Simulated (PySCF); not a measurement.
# CBrCl₃: core binding energies at several levels of theory

Aim: compute the core binding energies of CBrCl₃ (`ClC(Cl)(Cl)Br`) at several levels, and see how far they spread and what each costs.

Computed with PySCF 2.14.0, with density-fitted response routines of our own, on a single molecule in the gas phase. Atoms are numbered from 0 throughout.

**Measured values to compare with.**

From Wang, Chong, Molecules 2025, 30, 2887 (The role of exchange energy in modeling core-electron binding energies of strongly polar bonds), for the gas: C1s binding energy of C1 295.91 eV.

The results are compared with them further down.

## Step 1: Starting geometry

5 atoms, charge 0, multiplicity 1; geometry from: GFN2-xTB. The atoms were then displaced at random by about 0.01 Å, so the start is not that level's minimum.

Bonds of the start (Å): Cl0–C1 1.74, C1–Cl2 1.78, C1–Cl3 1.76, C1–Br4 1.97.

## Step 2: Geometry optimisation at PBE0-D3(BJ)/def2-SVP

The job: settings as JSON, then the geometry in Å.

```
{"job": {"xc": "PBE0", "basis": "def2-SVP", "d3": "d3bj", "grid": 1, "shake": 0.01, "kind": "geom"}, "charge": 0, "multiplicity": 1}
Cl    -0.866720     1.508080    -0.194730
C     -0.047020    -0.010660    -0.001570
Cl    -0.593210    -1.148350    -1.250370
Cl    -0.346410    -0.667280     1.600170
Br     1.886920     0.284240    -0.191400
```

On the command line:

```console
> OMP_NUM_THREADS=1 python probes_run.py task.json out
```

One launch serves the whole session: the jobs run in the order shown.

The log of the run:

```text
step   0  E = -3991.26792422  max force = 0.009725
step   1  E = -3991.26427225  max force = 0.023462
step   2  E = -3991.26723290  max force = 0.012813
step   3  E = -3991.26833287  max force = 0.003228
step   4  E = -3991.26839985  max force = 0.001197
step   5  E = -3991.26840737  max force = 0.000309
optimisation converged
```

Wall time 41 s (1 thread of Arm Neoverse N1, shared host); peak memory 0.43 GiB.

The steps of the relaxation: (the energy doesn't fall at every step)

```csv
step,energy from step 0 (eV),largest force component (eV/Å)
0,0.0000,0.5001
1,0.0994,1.2065
2,0.0188,0.6589
3,-0.0111,0.1660
4,-0.0129,0.0616
5,-0.0131,0.0159
```

Distances of close pairs at the start and the end, largest changes first:

```csv
bond,before (Å),after (Å),change (Å)
Cl0–C1,1.737,1.765,+0.029
C1–Br4,1.965,1.947,-0.018
C1–Cl3,1.757,1.766,+0.010
C1–Cl2,1.775,1.767,-0.009
```

The next job starts from the end point, and lists it.

```csv
at the end point,value
point group (found at 0.08 Å tolerance),C3v
"rotational constants (GHz, main isotopes)","1.732, 1.157, 1.157"
dipole moment (D),0.06
```

## Step 3: Core-electron binding energies: SCAN, X2C

The job: settings as JSON, then the geometry in Å.

```
{"job": {"kind": "xps"}, "charge": 0, "multiplicity": 1}
Cl    -0.407893     1.654160    -0.490098
C      0.038202     0.021914     0.012641
Cl     0.146133    -0.051246     1.774699
Cl     1.595494    -0.416684    -0.696566
Br    -1.320487    -1.232424    -0.597962
```

Method: delta-SCF UKS SCAN, pcX-2 on the ionised atom, pcseg-1 elsewhere, spin-free X2C.

The log of the run:

```text
ground state, core basis on atom 0 (Cl), 137 functions
  cycle   1  E = -4021.28878966  |g| = 5.67e-01
  cycle   2  E = -4020.91963694  |g| = 1.40e+00
  cycle   3  E = -4021.36637071  |g| = 6.14e-02
  cycle   4  E = -4021.36696234  |g| = 3.70e-02
  cycle   5  E = -4021.36726546  |g| = 5.62e-03
  cycle   6  E = -4021.36728259  |g| = 2.24e-03
  cycle   7  E = -4021.36728526  |g| = 4.08e-04
  E(ground) = -4021.50781483 Eh
hole in Cl 1s of atom 0
  cycle   1  E = -3916.12550022  |g| = 5.47e+00
  cycle   2  E = -3915.31898923  |g| = 2.54e+00
  cycle   3  E = -3915.20265155  |g| = 1.85e+00
  cycle   4  E = -3917.35310683  |g| = 2.22e-01
  cycle   5  E = -3917.34990027  |g| = 2.19e-01
  cycle   6  E = -3917.37356546  |g| = 7.12e-02
  cycle   7  E = -3917.37599894  |g| = 1.69e-02
  cycle   8  E = -3917.37612130  |g| = 6.60e-03
  cycle   9  E = -3917.37614654  |g| = 1.98e-03
  cycle  10  E = -3917.37614982  |g| = 6.81e-04
  cycle  11  E = -3917.37615050  |g| = 3.14e-04
  E(ion) = -3917.52194135 Eh   <S^2> = 0.7534   hole on atom = 1.000   binding energy = 2829.600 eV
hole in Cl 2p of atom 0
  cycle   1  E = -4013.26015349  |g| = 1.70e+00
  cycle   2  E = -4011.97338269  |g| = 1.80e+00
  cycle   3  E = -4013.14119129  |g| = 9.65e-01
  cycle   4  E = -4013.68407002  |g| = 2.94e-01
  cycle   5  E = -4013.71865561  |g| = 1.56e-01
  cycle   6  E = -4013.73015049  |g| = 3.03e-02
  cycle   7  E = -4013.73056330  |g| = 1.34e-02
  cycle   8  E = -4013.73069318  |g| = 3.58e-03
  cycle   9  E = -4013.73070102  |g| = 8.38e-04
  cycle  10  E = -4013.73069944  |g| = 2.87e-04
  E(ion) = -4013.87703527 Eh   <S^2> = 0.7529   hole on atom = 1.001   binding energy = 207.644 eV
  2p3/2 = 207.035 eV   2p1/2 = 208.689 eV
ground state, core basis on atom 1 (C), 126 functions
  cycle   1  E = -4021.19409747  |g| = 6.59e-02
  cycle   2  E = -4021.19305911  |g| = 7.43e-02
  cycle   3  E = -4021.19399826  |g| = 4.24e-02
  cycle   4  E = -4021.19440978  |g| = 7.56e-03
  cycle   5  E = -4021.19442567  |g| = 1.05e-03
  cycle   6  E = -4021.19442912  |g| = 1.54e-04
  E(ground) = -4021.34568137 Eh
hole in C 1s of atom 1
  cycle   1  E = -4009.70604678  |g| = 1.53e+00
  cycle   2  E = -4005.99624363  |g| = 3.13e+00
  cycle   3  E = -4010.11585225  |g| = 5.42e-01
  cycle   4  E = -4010.11729176  |g| = 5.08e-01
  cycle   5  E = -4010.30069232  |g| = 1.40e-01
  cycle   6  E = -4010.30941794  |g| = 3.88e-02
  cycle   7  E = -4010.31042306  |g| = 1.05e-02
  cycle   8  E = -4010.31051746  |g| = 5.17e-03
  cycle   9  E = -4010.31055665  |g| = 2.41e-03
  cycle  10  E = -4010.31056839  |g| = 1.12e-03
  cycle  11  E = -4010.31057115  |g| = 5.21e-04
  cycle  12  E = -4010.31057098  |g| = 1.16e-04
  E(ion) = -4010.45167921 Eh   <S^2> = 0.8049   hole on atom = 1.000   binding energy = 296.441 eV
```

Wall time 15 s (1 thread of Arm Neoverse N1, shared host); peak memory 0.44 GiB.

Binding energies by hole, beside the orbital energy of the ground state; the difference holds orbital relaxation and, for a density functional, its self-interaction error:

```csv
hole,stands for,environment,ΔSCF (eV; 2p as the shell's mean),−ε (eV),⟨S²⟩,measured (eV)
Cl1s on Cl0,"Cl0, Cl2, Cl3",chlorine bonded to C,2829.60,2764.7,0.753,–
Cl2p on Cl0,"Cl0, Cl2, Cl3",chlorine bonded to C,207.59,194.5,0.753,–
C1s on C1,C1,fully substituted sp3 carbon bonded to Br and 3 Cl,296.44,280.2,0.805,295.91
```

Measured: gas; Wang, Chong, Molecules 2025, 30, 2887 (The role of exchange energy in modeling core-electron binding energies of strongly polar bonds).

Each hole run stands for the others of its class of like atoms.

With the spin-orbit splitting: Cl0 2p3/2 207.03, 2p1/2 208.69 eV. The table gives each 2p level as the mean over the whole 2p shell (two parts 2p3/2, one part 2p1/2), which differs a little from the single hole in the log.

## Step 4: Core holes by ΔSCF: r2SCAN, X2C

Settings changed since step 3:

```diff
@@ -1,2 +1,2 @@
-{"job": {"kind": "xps"}, "charge": 0, "multiplicity": 1}
+{"job": {"kind": "xps", "xc": "r2SCAN"}, "charge": 0, "multiplicity": 1}
 Cl    -0.407893     1.654160    -0.490098
```

Method: delta-SCF UKS r2SCAN, pcX-2 on the ionised atom, pcseg-1 elsewhere, spin-free X2C.

The log of the run:

```text
ground state, core basis on atom 0 (Cl), 137 functions
  cycle   1  E = -4021.04732990  |g| = 6.01e-01
  cycle   2  E = -4020.60329160  |g| = 1.53e+00
  cycle   3  E = -4021.13391627  |g| = 6.25e-02
  cycle   4  E = -4021.13455254  |g| = 3.50e-02
  cycle   5  E = -4021.13485180  |g| = 5.19e-03
  cycle   6  E = -4021.13486619  |g| = 1.31e-03
  cycle   7  E = -4021.13486490  |g| = 2.77e-04
  E(ground) = -4021.12544481 Eh
hole in Cl 1s of atom 0
  cycle   1  E = -3915.92081458  |g| = 5.46e+00
  cycle   2  E = -3915.07453473  |g| = 2.54e+00
  cycle   3  E = -3914.88798873  |g| = 1.90e+00
  cycle   4  E = -3917.14932700  |g| = 1.81e-01
  cycle   5  E = -3917.15159108  |g| = 1.66e-01
  cycle   6  E = -3917.16677854  |g| = 6.03e-02
  cycle   7  E = -3917.16866335  |g| = 1.39e-02
  cycle   8  E = -3917.16873821  |g| = 4.54e-03
  cycle   9  E = -3917.16874910  |g| = 1.21e-03
  cycle  10  E = -3917.16875356  |g| = 1.98e-04
  E(ion) = -3917.15825970 Eh   <S^2> = 0.7519   hole on atom = 1.000   binding energy = 2829.091 eV
hole in Cl 2p of atom 0
  cycle   1  E = -4013.03465889  |g| = 1.66e+00
  cycle   2  E = -4011.72932322  |g| = 1.80e+00
  cycle   3  E = -4012.93347931  |g| = 9.56e-01
  cycle   4  E = -4013.46134900  |g| = 2.87e-01
  cycle   5  E = -4013.49287563  |g| = 1.60e-01
  cycle   6  E = -4013.50496087  |g| = 3.37e-02
  cycle   7  E = -4013.50550339  |g| = 1.36e-02
  cycle   8  E = -4013.50564269  |g| = 2.46e-03
  cycle   9  E = -4013.50564602  |g| = 5.92e-04
  cycle  10  E = -4013.50564580  |g| = 1.39e-04
  E(ion) = -4013.49563019 Eh   <S^2> = 0.7539   hole on atom = 1.001   binding energy = 207.618 eV
  2p3/2 = 206.865 eV   2p1/2 = 208.533 eV
ground state, core basis on atom 1 (C), 126 functions
  cycle   1  E = -4020.95840880  |g| = 7.60e-02
  cycle   2  E = -4020.95602800  |g| = 1.09e-01
  cycle   3  E = -4020.95863535  |g| = 3.72e-02
  cycle   4  E = -4020.95894782  |g| = 6.84e-03
  cycle   5  E = -4020.95896511  |g| = 8.84e-04
  cycle   6  E = -4020.95896550  |g| = 1.28e-04
  E(ground) = -4020.94913808 Eh
hole in C 1s of atom 1
  cycle   1  E = -4009.47362736  |g| = 1.53e+00
  cycle   2  E = -4005.34580887  |g| = 3.21e+00
  cycle   3  E = -4009.81346263  |g| = 5.84e-01
  cycle   4  E = -4009.20041522  |g| = 9.67e-01
  cycle   5  E = -4010.05733013  |g| = 1.31e-01
  cycle   6  E = -4010.06330866  |g| = 1.01e-01
  cycle   7  E = -4010.06836190  |g| = 1.46e-02
  cycle   8  E = -4010.06845448  |g| = 1.03e-02
  cycle   9  E = -4010.06853407  |g| = 2.34e-03
  cycle  10  E = -4010.06853879  |g| = 8.70e-04
  cycle  11  E = -4010.06853908  |g| = 4.75e-04
  E(ion) = -4010.05851351 Eh   <S^2> = 0.7899   hole on atom = 1.000   binding energy = 296.349 eV
```

It took 14 s on 1 thread of Arm Neoverse N1, shared host; peak memory 0.44 GiB.

Binding energies by hole, beside the orbital energy of the ground state; the difference holds orbital relaxation and, for a density functional, its self-interaction error:

```csv
hole,stands for,environment,ΔSCF (eV; 2p as the shell's mean),−ε (eV),⟨S²⟩,measured (eV)
Cl1s on Cl0,"Cl0, Cl2, Cl3",chlorine bonded to C,2829.09,2764.0,0.752,–
Cl2p on Cl0,"Cl0, Cl2, Cl3",chlorine bonded to C,207.42,194.4,0.754,–
C1s on C1,C1,fully substituted sp3 carbon bonded to Br and 3 Cl,296.35,280.0,0.790,295.91
```

Measured: gas; Wang, Chong, Molecules 2025, 30, 2887 (The role of exchange energy in modeling core-electron binding energies of strongly polar bonds).

Each hole run stands for the others of its class of like atoms.

With the spin-orbit splitting: Cl0 2p3/2 206.86, 2p1/2 208.53 eV. The table gives each 2p level as the mean over the whole 2p shell (two parts 2p3/2, one part 2p1/2), which differs a little from the single hole in the log.

## Step 5: Core-electron binding energies: B3LYP, X2C

Settings changed since step 4:

```diff
@@ -1,2 +1,2 @@
-{"job": {"kind": "xps", "xc": "r2SCAN"}, "charge": 0, "multiplicity": 1}
+{"job": {"kind": "xps", "xc": "B3LYP"}, "charge": 0, "multiplicity": 1}
 Cl    -0.407893     1.654160    -0.490098
```

Level: delta-SCF UKS B3LYP, pcX-2 on the ionised atom, pcseg-1 elsewhere, spin-free X2C.

The log of the run:

```text
ground state, core basis on atom 0 (Cl), 137 functions
  cycle   1  E = -4021.20883028  |g| = 7.07e-01
  cycle   2  E = -4020.69558503  |g| = 1.70e+00
  cycle   3  E = -4021.33594570  |g| = 7.33e-02
  cycle   4  E = -4021.33682967  |g| = 3.52e-02
  cycle   5  E = -4021.33712569  |g| = 3.59e-03
  cycle   6  E = -4021.33712891  |g| = 9.38e-04
  cycle   7  E = -4021.33712904  |g| = 1.94e-04
  E(ground) = -4021.34063394 Eh
hole in Cl 1s of atom 0
  cycle   1  E = -3916.18670484  |g| = 5.52e+00
  cycle   2  E = -3915.44639260  |g| = 2.51e+00
  cycle   3  E = -3915.85261559  |g| = 1.64e+00
  cycle   4  E = -3917.39231963  |g| = 3.12e-01
  cycle   5  E = -3917.39260555  |g| = 3.16e-01
  cycle   6  E = -3917.44004184  |g| = 3.27e-02
  cycle   7  E = -3917.44055428  |g| = 6.06e-03
  cycle   8  E = -3917.44056900  |g| = 2.17e-03
  cycle   9  E = -3917.44057267  |g| = 8.58e-04
  cycle  10  E = -3917.44057179  |g| = 1.40e-04
  E(ion) = -3917.44411808 Eh   <S^2> = 0.7514   hole on atom = 1.000   binding energy = 2827.168 eV
hole in Cl 2p of atom 0
  cycle   1  E = -4013.25116641  |g| = 1.66e+00
  cycle   2  E = -4012.58269508  |g| = 1.61e+00
  cycle   3  E = -4013.38313758  |g| = 7.52e-01
  cycle   4  E = -4013.69282268  |g| = 2.31e-01
  cycle   5  E = -4013.71445986  |g| = 1.05e-01
  cycle   6  E = -4013.71966510  |g| = 1.87e-02
  cycle   7  E = -4013.71982330  |g| = 6.53e-03
  cycle   8  E = -4013.71985488  |g| = 1.88e-03
  cycle   9  E = -4013.71985850  |g| = 4.88e-04
  E(ion) = -4013.72337586 Eh   <S^2> = 0.7537   hole on atom = 1.001   binding energy = 207.276 eV
  2p3/2 = 206.539 eV   2p1/2 = 208.200 eV
ground state, core basis on atom 1 (C), 126 functions
  cycle   1  E = -4021.15865425  |g| = 5.29e-02
  cycle   2  E = -4021.15767608  |g| = 7.31e-02
  cycle   3  E = -4021.15886907  |g| = 2.02e-02
  cycle   4  E = -4021.15897084  |g| = 2.53e-03
  cycle   5  E = -4021.15896624  |g| = 3.39e-04
  E(ground) = -4021.16240757 Eh
hole in C 1s of atom 1
  cycle   1  E = -4009.67664166  |g| = 1.53e+00
  cycle   2  E = -4007.29764193  |g| = 2.81e+00
  cycle   3  E = -4010.19217299  |g| = 4.23e-01
  cycle   4  E = -4010.25397781  |g| = 2.06e-01
  cycle   5  E = -4010.27375848  |g| = 1.84e-02
  cycle   6  E = -4010.27392002  |g| = 6.16e-03
  cycle   7  E = -4010.27395737  |g| = 2.66e-03
  cycle   8  E = -4010.27396895  |g| = 1.35e-03
  cycle   9  E = -4010.27397171  |g| = 4.39e-04
  E(ion) = -4010.27741816 Eh   <S^2> = 0.7750   hole on atom = 1.000   binding energy = 296.196 eV
```

It took 28 s on 1 thread of Arm Neoverse N1, shared host; peak memory 0.52 GiB.

The holes in one table. −ε is the ground-state orbital energy:

```csv
hole,stands for,environment,ΔSCF (eV; 2p as the shell's mean),−ε (eV),⟨S²⟩,measured (eV)
Cl1s on Cl0,"Cl0, Cl2, Cl3",chlorine bonded to C,2827.17,2773.2,0.751,–
Cl2p on Cl0,"Cl0, Cl2, Cl3",chlorine bonded to C,207.09,197.3,0.754,–
C1s on C1,C1,fully substituted sp3 carbon bonded to Br and 3 Cl,296.20,283.6,0.775,295.91
```

Measured: gas; Wang, Chong, Molecules 2025, 30, 2887 (The role of exchange energy in modeling core-electron binding energies of strongly polar bonds).

Each hole run stands for the others of its class of like atoms.

With the spin-orbit splitting: Cl0 2p3/2 206.54, 2p1/2 208.20 eV. The table gives each 2p level as the mean over the whole 2p shell (two parts 2p3/2, one part 2p1/2), which differs a little from the single hole in the log.

## Step 6: Core holes by ΔSCF: PBE0, X2C

Settings changed since step 5:

```diff
@@ -1,2 +1,2 @@
-{"job": {"kind": "xps", "xc": "B3LYP"}, "charge": 0, "multiplicity": 1}
+{"job": {"kind": "xps", "xc": "PBE0"}, "charge": 0, "multiplicity": 1}
 Cl    -0.407893     1.654160    -0.490098
```

With the program's defaults for keys left out, this is: delta-SCF UKS PBE0, pcX-2 on the ionised atom, pcseg-1 elsewhere, spin-free X2C.

The log of the run:

```text
ground state, core basis on atom 0 (Cl), 137 functions
  cycle   1  E = -4020.32858510  |g| = 7.19e-01
  cycle   2  E = -4019.87691979  |g| = 1.62e+00
  cycle   3  E = -4020.46225371  |g| = 6.56e-02
  cycle   4  E = -4020.46303845  |g| = 2.72e-02
  cycle   5  E = -4020.46321367  |g| = 2.52e-03
  cycle   6  E = -4020.46321643  |g| = 8.82e-04
  cycle   7  E = -4020.46321904  |g| = 1.34e-04
  E(ground) = -4020.46633570 Eh
hole in Cl 1s of atom 0
  cycle   1  E = -3915.33334150  |g| = 5.51e+00
  cycle   2  E = -3915.66050635  |g| = 2.16e+00
  cycle   3  E = -3916.08067168  |g| = 9.84e-01
  cycle   4  E = -3916.46584262  |g| = 4.98e-01
  cycle   5  E = -3916.57462994  |g| = 1.68e-01
  cycle   6  E = -3916.58729687  |g| = 2.09e-02
  cycle   7  E = -3916.58753964  |g| = 4.63e-03
  cycle   8  E = -3916.58755116  |g| = 8.55e-04
  cycle   9  E = -3916.58755244  |g| = 2.34e-04
  E(ion) = -3916.59069458 Eh   <S^2> = 0.7515   hole on atom = 1.000   binding energy = 2826.600 eV
hole in Cl 2p of atom 0
  cycle   1  E = -4012.38268703  |g| = 1.66e+00
  cycle   2  E = -4012.27071473  |g| = 1.31e+00
  cycle   3  E = -4012.72244023  |g| = 4.81e-01
  cycle   4  E = -4012.83102449  |g| = 2.06e-01
  cycle   5  E = -4012.84964433  |g| = 5.54e-02
  cycle   6  E = -4012.85121172  |g| = 6.41e-03
  cycle   7  E = -4012.85123540  |g| = 1.48e-03
  cycle   8  E = -4012.85123709  |g| = 7.07e-04
  cycle   9  E = -4012.85123686  |g| = 2.34e-04
  E(ion) = -4012.85435056 Eh   <S^2> = 0.7544   hole on atom = 1.001   binding energy = 207.133 eV
  2p3/2 = 206.401 eV   2p1/2 = 208.058 eV
ground state, core basis on atom 1 (C), 126 functions
  cycle   1  E = -4020.28687932  |g| = 6.86e-02
  cycle   2  E = -4020.28599797  |g| = 7.23e-02
  cycle   3  E = -4020.28701650  |g| = 3.25e-02
  cycle   4  E = -4020.28726954  |g| = 3.89e-03
  cycle   5  E = -4020.28727421  |g| = 4.16e-04
  E(ground) = -4020.29052152 Eh
hole in C 1s of atom 1
  cycle   1  E = -4008.81623026  |g| = 1.53e+00
  cycle   2  E = -4006.76262331  |g| = 2.65e+00
  cycle   3  E = -4009.33255718  |g| = 4.18e-01
  cycle   4  E = -4009.39745129  |g| = 1.78e-01
  cycle   5  E = -4009.41229074  |g| = 1.66e-02
  cycle   6  E = -4009.41245241  |g| = 5.71e-03
  cycle   7  E = -4009.41250553  |g| = 2.63e-03
  cycle   8  E = -4009.41252326  |g| = 1.38e-03
  cycle   9  E = -4009.41252805  |g| = 4.34e-04
  E(ion) = -4009.41573940 Eh   <S^2> = 0.7859   hole on atom = 1.000   binding energy = 295.918 eV
```

Wall time 27 s (1 thread of Arm Neoverse N1, shared host); peak memory 0.52 GiB.

The holes in one table. −ε is the ground-state orbital energy:

```csv
hole,stands for,environment,ΔSCF (eV; 2p as the shell's mean),−ε (eV),⟨S²⟩,measured (eV)
Cl1s on Cl0,"Cl0, Cl2, Cl3",chlorine bonded to C,2826.60,2778.2,0.751,–
Cl2p on Cl0,"Cl0, Cl2, Cl3",chlorine bonded to C,206.95,198.6,0.754,–
C1s on C1,C1,fully substituted sp3 carbon bonded to Br and 3 Cl,295.92,285.2,0.786,295.91
```

Measured: gas; Wang, Chong, Molecules 2025, 30, 2887 (The role of exchange energy in modeling core-electron binding energies of strongly polar bonds).

Each hole run stands for the others of its class of like atoms.

With the spin-orbit splitting: Cl0 2p3/2 206.40, 2p1/2 208.06 eV. The table gives each 2p level as the mean over the whole 2p shell (two parts 2p3/2, one part 2p1/2), which differs a little from the single hole in the log.

## Step 7: Core-electron binding energies: PBE, X2C

Settings changed since step 6:

```diff
@@ -1,2 +1,2 @@
-{"job": {"kind": "xps", "xc": "PBE0"}, "charge": 0, "multiplicity": 1}
+{"job": {"kind": "xps", "xc": "PBE"}, "charge": 0, "multiplicity": 1}
 Cl    -0.407893     1.654160    -0.490098
```

Level: delta-SCF UKS PBE, pcX-2 on the ionised atom, pcseg-1 elsewhere, spin-free X2C.

The log of the run:

```text
ground state, core basis on atom 0 (Cl), 137 functions
  cycle   1  E = -4020.20676981  |g| = 5.90e-01
  cycle   2  E = -4019.66746607  |g| = 1.67e+00
  cycle   3  E = -4020.29069917  |g| = 8.50e-02
  cycle   4  E = -4020.29200402  |g| = 4.57e-02
  cycle   5  E = -4020.29251169  |g| = 8.71e-03
  cycle   6  E = -4020.29253520  |g| = 1.84e-03
  cycle   7  E = -4020.29253915  |g| = 3.86e-04
  E(ground) = -4020.29679124 Eh
hole in Cl 1s of atom 0
  cycle   1  E = -3915.21089399  |g| = 5.56e+00
  cycle   2  E = -3914.09720675  |g| = 2.80e+00
  cycle   3  E = -3912.72352265  |g| = 2.30e+00
  cycle   4  E = -3916.41359839  |g| = 3.27e-01
  cycle   5  E = -3916.31474969  |g| = 5.73e-01
  cycle   6  E = -3916.47189656  |g| = 8.41e-02
  cycle   7  E = -3916.47498572  |g| = 3.11e-02
  cycle   8  E = -3916.47553706  |g| = 1.01e-02
  cycle   9  E = -3916.47561412  |g| = 1.54e-03
  cycle  10  E = -3916.47561122  |g| = 3.03e-04
  E(ion) = -3916.47988919 Eh   <S^2> = 0.7511   hole on atom = 1.000   binding energy = 2825.002 eV
hole in Cl 2p of atom 0
  cycle   1  E = -4012.22692687  |g| = 1.67e+00
  cycle   2  E = -4010.71658519  |g| = 1.98e+00
  cycle   3  E = -4012.05975300  |g| = 1.01e+00
  cycle   4  E = -4012.63876226  |g| = 3.49e-01
  cycle   5  E = -4012.68324338  |g| = 1.79e-01
  cycle   6  E = -4012.69883862  |g| = 4.46e-02
  cycle   7  E = -4012.69984095  |g| = 1.81e-02
  cycle   8  E = -4012.70008655  |g| = 3.11e-03
  cycle   9  E = -4012.70009200  |g| = 7.73e-04
  cycle  10  E = -4012.70008942  |g| = 1.60e-04
  E(ion) = -4012.70433133 Eh   <S^2> = 0.7526   hole on atom = 1.001   binding energy = 206.601 eV
  2p3/2 = 205.823 eV   2p1/2 = 207.499 eV
ground state, core basis on atom 1 (C), 126 functions
  cycle   1  E = -4020.11197287  |g| = 8.29e-02
  cycle   2  E = -4020.10936999  |g| = 1.12e-01
  cycle   3  E = -4020.11171200  |g| = 5.54e-02
  cycle   4  E = -4020.11242947  |g| = 6.41e-03
  cycle   5  E = -4020.11244692  |g| = 1.21e-03
  cycle   6  E = -4020.11244904  |g| = 2.54e-04
  E(ground) = -4020.11685954 Eh
hole in C 1s of atom 1
  cycle   1  E = -4008.66794222  |g| = 1.54e+00
  cycle   2  E = -4002.39980135  |g| = 3.61e+00
  cycle   3  E = -4008.39217503  |g| = 9.86e-01
  cycle   4  E = -4006.19433607  |g| = 1.68e+00
  cycle   5  E = -4009.19159250  |g| = 4.03e-01
  cycle   6  E = -4009.25064373  |g| = 1.53e-01
  cycle   7  E = -4009.26001677  |g| = 5.16e-02
  cycle   8  E = -4009.26171165  |g| = 1.73e-02
  cycle   9  E = -4009.26190246  |g| = 5.50e-03
  cycle  10  E = -4009.26191989  |g| = 2.19e-03
  cycle  11  E = -4009.26192187  |g| = 6.65e-04
  cycle  12  E = -4009.26192230  |g| = 1.27e-04
  E(ion) = -4009.26630178 Eh   <S^2> = 0.7736   hole on atom = 1.000   binding energy = 295.259 eV
```

It took 10 s on 1 thread of Arm Neoverse N1, shared host; peak memory 0.45 GiB.

Binding energies by hole, beside the orbital energy of the ground state; the difference holds orbital relaxation and, for a density functional, its self-interaction error:

```csv
hole,stands for,environment,ΔSCF (eV; 2p as the shell's mean),−ε (eV),⟨S²⟩,measured (eV)
Cl1s on Cl0,"Cl0, Cl2, Cl3",chlorine bonded to C,2825.00,2749.5,0.751,–
Cl2p on Cl0,"Cl0, Cl2, Cl3",chlorine bonded to C,206.38,191.2,0.753,–
C1s on C1,C1,fully substituted sp3 carbon bonded to Br and 3 Cl,295.26,275.6,0.774,295.91
```

Measured: gas; Wang, Chong, Molecules 2025, 30, 2887 (The role of exchange energy in modeling core-electron binding energies of strongly polar bonds).

Each hole run stands for the others of its class of like atoms.

With the spin-orbit splitting: Cl0 2p3/2 205.82, 2p1/2 207.50 eV. The table gives each 2p level as the mean over the whole 2p shell (two parts 2p3/2, one part 2p1/2), which differs a little from the single hole in the log.

(Continued in part 2 of 3.)
